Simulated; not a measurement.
**BiF3: response to strain**

Aim: deform BiF3 (equal xx and yy strain of -2 %) and compute stress, forces and field gradients with LAPW, PAW and all-electron datasets made for the crystal.

Program: an electronic-structure code. Level of theory: DFT LDA, scalar-relativistic. These are calculated values, not measurements.

## 1. Starting point

Symmetry: Fm-3m, No. 225, cubic system. Conventional cell: a = 5.785 Å, b = 5.785 Å, c = 5.785 Å, α = 90.00°, β = 90.00°, γ = 90.00°. Around Bi (site symmetry m-3m) lie 8 F at 2.51 Å. F (site symmetry m-3m) has 8 F at 2.51 Å in its first shell of neighbours. F (site symmetry -43m) is surrounded by 4 Bi at 2.51 Å and 4 F at 2.51 Å.

Structure file:

```
Bi F
1.0
     0.00000    2.89265    2.89265
     2.89265    0.00000    2.89265
     2.89265    2.89265    0.00000
Bi F
1 3
Direct
  0.00000 0.00000 0.00000
  0.50000 0.50000 0.50000
  0.25000 0.25000 0.25000
  0.75000 0.75000 0.75000
```

Atoms are numbered in the order of the input: Bi1, F2, F3, F4.

## 2. The deformed structure

Space group Fm-3m before, I4/mmm after.

## 3. Full-potential LAPW

input.yaml

```yaml
crystal:
  lattice:
    - [0.0, 2.834797, 2.89265]
    - [2.834797, 0.0, 2.89265]
    - [2.834797, 2.834797, 0.0]
  atoms:
    - { symbol: Bi, position: [0.0, 0.0, 0.0] }
    - { symbol: F, position: [0.5, 0.5, 0.5] }
    - { symbol: F, position: [0.25, 0.25, 0.25] }
    - { symbol: F, position: [0.75, 0.75, 0.75] }
kpoints:
  mp_grid: { grid: [8, 8, 8] }
  band_path:
    path:
      - [0.0, 0.0, 0.0]
      - [0.0, 0.5, 0.5]
      - [0.25, 0.75, 0.5]
      - [0.0, 0.5, 0.0]
      - [0.0, 0.0, 0.0]
      - [0.5, 0.5, 0.0]
      - [0.37005, 0.62995, 0.0]
      - [-0.37005, 0.37005, 0.0]
      - [0.0, 0.0, 0.0]
    npoints: 5
scf:
  occupations: { method: fermi_dirac, width: 0.01 }
hamiltonian:
  xc: lda
  pseudopotentials: { kind: all_electron, lapw: { basis_error: 0.0005 } }
output:
  forces: true
  stress: true
  eigenvalues: true
```

The run is started by

```bash
> dft run input.yaml --threads 1 --pin off --max-ram 4096MiB --backend cpu --events-out ev --progress --plain --runs-dir out
```

Standard output, shortened:

```text
LAPW: plane waves up to 8.964 Å⁻¹, error target 5.0e-4 eV per atom; small_component_spin mean_spin; F in spheres of 1.108 Å, 7 of its electrons in bands, Dirac shells []; Bi in spheres of 1.364 Å, 47 of its electrons in bands, Dirac shells []
[...]
Pseudopotentials: kind: all_electron
Pseudopotential: Bi, LAPW, valence charge 47, Koelling and Harmon's equation, gaussian nucleus
Pseudopotential: F, LAPW, valence charge 7, Koelling and Harmon's equation, gaussian nucleus
Functional definition: SPW92
[...]
Crystal: 4 atoms, lattice volume = 46.491 Å³
Basis set: ecut = 306.1362339987187 eV, 545 PW (Γ), exchange–correlation at level 2
Bands: 41, of which v1, the nominal top of the filled ones, is band 34 counted from 1 (33 counted from 0)
Symmetry: 16 space group operations
Space group: I4/mmm (ITA 139), of the structure as read, at distance tolerance 3.6e-5 Å
k-points: 59 of 512
[...]
SCF iter   1: F=—  HF=-593511.941252 eV  |F-HF|=—  |Δ(HF+E_count)|=         —  Δρ=7.19e-2  dr2=3.80e0  ethr=5.60e-3  ⟨swp⟩=2.0  Hψ=14334  notcnv=0
[...]
SCF iter   9: F=-593508.850869 eV  HF=-593508.850869 eV  |F-HF|=4.67e-8  |Δ(HF+E_count)|=   5.76e-7  Δρ=6.43e-6  dr2=3.44e-8  ethr=2.21e-9  ⟨swp⟩=2.0  Hψ=6974  notcnv=0
[...]
NSCF: frozen V_eff on 41 k-points
SCF converged after 9 iterations
Free energy (F): -593508.850869 eV
[...]
E sigma→0 (E₀):  -593508.850869 eV
Fermi energy:    13.349706 eV
[...]
--- Forces (eV/Å), atoms counted from 1 ---
  atom   1  Bi    -0.00000000     0.00000000     0.00000000
  atom   2  F      0.00000000    -0.00000000    -0.00000000
  atom   3  F     -0.00000000     0.00000000     0.00000000
  atom   4  F      0.00000000     0.00000000     0.00000000
[...]
--- Stress (GPa, compression-positive) ---
       -6.679289       0.000000       0.000000
        0.000000      -6.679289       0.000000
        0.000000       0.000000      -5.977661
  P = ⅓ Tr σ = -6.4454 GPa (-64.454 kbar)
--- Band table (eV; the first three rows and the last of 59) ---
[...]
```

Run time: 31 s. Hardware: 1 thread of Intel Xeon Platinum 8488C (Sapphire Rapids), shared host; peak memory 0.57 GiB.

In short: pressure -6.45 GPa; gap 3.96 eV, indirect from P to Γ–X.

## 4. PAW with frozen cores

input.yaml

```yaml
crystal:
  lattice:
    - [0.0, 2.834797, 2.89265]
    - [2.834797, 0.0, 2.89265]
    - [2.834797, 2.834797, 0.0]
  atoms:
    - { symbol: Bi, position: [0.0, 0.0, 0.0] }
    - { symbol: F, position: [0.5, 0.5, 0.5] }
    - { symbol: F, position: [0.25, 0.25, 0.25] }
    - { symbol: F, position: [0.75, 0.75, 0.75] }
kpoints:
  mp_grid: { grid: [8, 8, 8] }
scf:
  occupations: { method: fermi_dirac, width: 0.01 }
hamiltonian:
  xc: lda
  pseudopotentials: { kind: paw }
output:
  forces: true
  stress: true
  eigenvalues: true
  efg: { contact_densities: true }
```

The run is started by

```bash
> dft run input.yaml --threads 1 --pin off --max-ram 4096MiB --backend cpu --events-out ev --progress --plain --runs-dir out
```

Standard output, shortened:

```text
Bi: output.efg is read without spin–orbit coupling, which moves field gradients at and beside such atoms by some per cent and up to a factor of two; PAW files take it under magnetization.noncollinear and magnetization.spin_orbit
[...]
Pseudopotentials: kind: paw
Pseudopotential: Bi, paw, valence charge 15, recommended cutoff 420 eV (normal)
Pseudopotential: F, paw, valence charge 7, recommended cutoff 420 eV (normal)
[... 1 set-up line as earlier in the session ...]
[...]
Crystal: 4 atoms, lattice volume = 46.491 Å³
Basis set: ecut = 420 eV, 909 PW (Γ)
Bands: 22, of which v1, the nominal top of the filled ones, is band 18 counted from 1 (17 counted from 0)
[... 2 set-up lines as earlier in the session ...]
k-points: 59 of 512
[...]
--- Stress (GPa, compression-positive) ---
       -6.719934       0.000000       0.000000
        0.000000      -6.719934       0.000000
        0.000000       0.000000      -6.022097
  P = ⅓ Tr σ = -6.4873 GPa (-64.873 kbar)
--- PAW observables at the nuclei: V_zz in 10²¹ V/m², potentials from the cell's mean, atoms counted from 1 ---
  atom   1  Bi V_zz =    +0.708249   η = 0.0000   by run symmetry: allowed
            electrostatic potential = -17829.993902 V   contact ρ = 17838205.616334 e/Å³
  atom   2  F  V_zz =    -0.965662   η = 0.0000   by run symmetry: allowed
            electrostatic potential = -745.226116 V   contact ρ = 3086.011353 e/Å³
  atom   3  F  V_zz =    +0.326336   η = 0.0000   by run symmetry: allowed
            electrostatic potential = -743.423324 V   contact ρ = 3086.718650 e/Å³
  atom   4  F  V_zz =    +0.326336   η = 0.0000   by run symmetry: allowed
            electrostatic potential = -743.423324 V   contact ρ = 3086.718650 e/Å³
--- Band table (eV; the first three rows and the last of 59) ---
[... band rows left out ...]
[...]
```

Run time: 3.5 s. Hardware: 1 thread of Intel Xeon Platinum 8488C (Sapphire Rapids), shared host; peak memory 0.46 GiB.

Read from it: pressure -6.49 GPa; gap on the k mesh 4.03 eV; Vzz Bi1 0.71 (η = 0.00), F2 -0.97 (η = 0.00), F3 0.33 (η = 0.00) (10²¹ V/m²).

## 5. All-electron PAW on datasets made for the crystal

input.yaml, as its differences from that of step 4:

```diff
@@ -16,3 +16,3 @@
   xc: lda
-  pseudopotentials: { kind: paw }
+  pseudopotentials: { kind: all_electron, datasets: crystal }
 output:
```

The run is started by

```bash
> dft run input.yaml --threads 1 --pin off --max-ram 4096MiB --backend cpu --events-out ev --progress --plain --runs-dir out
```

Standard output, shortened:

```text
[...]
Bi: output.efg is read without spin–orbit coupling, which moves field gradients at and beside such atoms by some per cent and up to a factor of two; PAW files take it under magnetization.noncollinear and magnetization.spin_orbit
[...]
[... 1 set-up line as earlier in the session ...]
Pseudopotential: Bi, paw, valence charge 23, recommended cutoff 340 eV (normal), Koelling and Harmon's equation, gaussian nucleus
Pseudopotential: F, paw, valence charge 7, recommended cutoff 340 eV (normal), Koelling and Harmon's equation, gaussian nucleus
[... 1 set-up line as earlier in the session ...]
[...]
Crystal: 4 atoms, lattice volume = 46.491 Å³
Basis set: ecut = 340 eV, 645 PW (Γ)
Bands: 27, of which v1, the nominal top of the filled ones, is band 22 counted from 1 (21 counted from 0)
[... 2 set-up lines as earlier in the session ...]
[...]
--- Stress (GPa, compression-positive) ---
       -6.679487       0.000000       0.000000
        0.000000      -6.679487       0.000000
        0.000000       0.000000      -5.976952
  P = ⅓ Tr σ = -6.4453 GPa (-64.453 kbar)
--- PAW observables at the nuclei: V_zz in 10²¹ V/m², potentials from the cell's mean, atoms counted from 1 ---
  atom   1  Bi V_zz =    +0.698149   η = 0.0000   by run symmetry: allowed
            electrostatic potential = -17822.998880 V   contact ρ = 17825027.519484 e/Å³
  atom   2  F  V_zz =    -0.961616   η = 0.0000   by run symmetry: allowed
            electrostatic potential = -743.178543 V   contact ρ = 3086.998006 e/Å³
  atom   3  F  V_zz =    +0.323602   η = 0.0000   by run symmetry: allowed
            electrostatic potential = -741.360041 V   contact ρ = 3087.705339 e/Å³
  atom   4  F  V_zz =    +0.323602   η = 0.0000   by run symmetry: allowed
            electrostatic potential = -741.360041 V   contact ρ = 3087.705339 e/Å³
--- Band table (eV; the first three rows and the last of 59) ---
[... band rows left out ...]
[...]
```

Wall time 14 s (1 thread of Intel Xeon Platinum 8488C (Sapphire Rapids), shared host); peak memory 0.68 GiB.

This run gives: pressure -6.45 GPa; gap on the k mesh 4.03 eV; Vzz Bi1 0.70 (η = 0.00), F2 -0.96 (η = 0.00), F3 0.32 (η = 0.00) (10²¹ V/m²).

## 6. Side by side

Stress (GPa, compression positive):

```
          method     xx     yy     zz    yz    xz    xy
            LAPW  -6.68  -6.68  -5.98  0.00  0.00  0.00
             PAW  -6.72  -6.72  -6.02  0.00  0.00  0.00
crystal datasets  -6.68  -6.68  -5.98  0.00  0.00  0.00
```

| method | pressure (GPa) | gap on the k mesh (eV) | Vzz Bi1 (10²¹ V/m²) | Vzz F2 (10²¹ V/m²) | Vzz F3 (10²¹ V/m²) | SCF cycles, by the record's count |
| --- | --- | --- | --- | --- | --- | --- |
| LAPW | -6.45 | 4.03 | – | – | – | 9 |
| PAW | -6.49 | 4.03 | 0.71 | -0.97 | 0.33 | 6 |
| crystal datasets | -6.45 | 4.03 | 0.70 | -0.96 | 0.32 | 9 |

## 7. What came out

```
                                 quantity                                              value
                                 pressure  LAPW -6.45, PAW -6.49, crystal datasets -6.45 GPa
largest shear or deviatoric stress (LAPW)                                           0.47 GPa
```

**Reading.** The largest part of the stress beyond the pressure is 0.47 GPa in size, in the zz component; the atoms are carried along and not relaxed. No run of the undeformed cell stands beside it, so pressure and stress hold what the given cell had before the change, as far as its symmetry allows. PAW: stress within 0.05 GPa of LAPW. Crystal datasets: stress within 0.01 GPa of LAPW. Spin-orbit coupling is left out, though the cell holds Bi; in elements this heavy it can shift bands and gaps by tenths of an eV.

The gaps are Kohn-Sham values of a semilocal functional, not quasiparticle or optical gaps. Such gaps usually fall short of the measured ones; spin-orbit coupling, left out here, narrows gaps with Bi, so the two errors partly cancel.
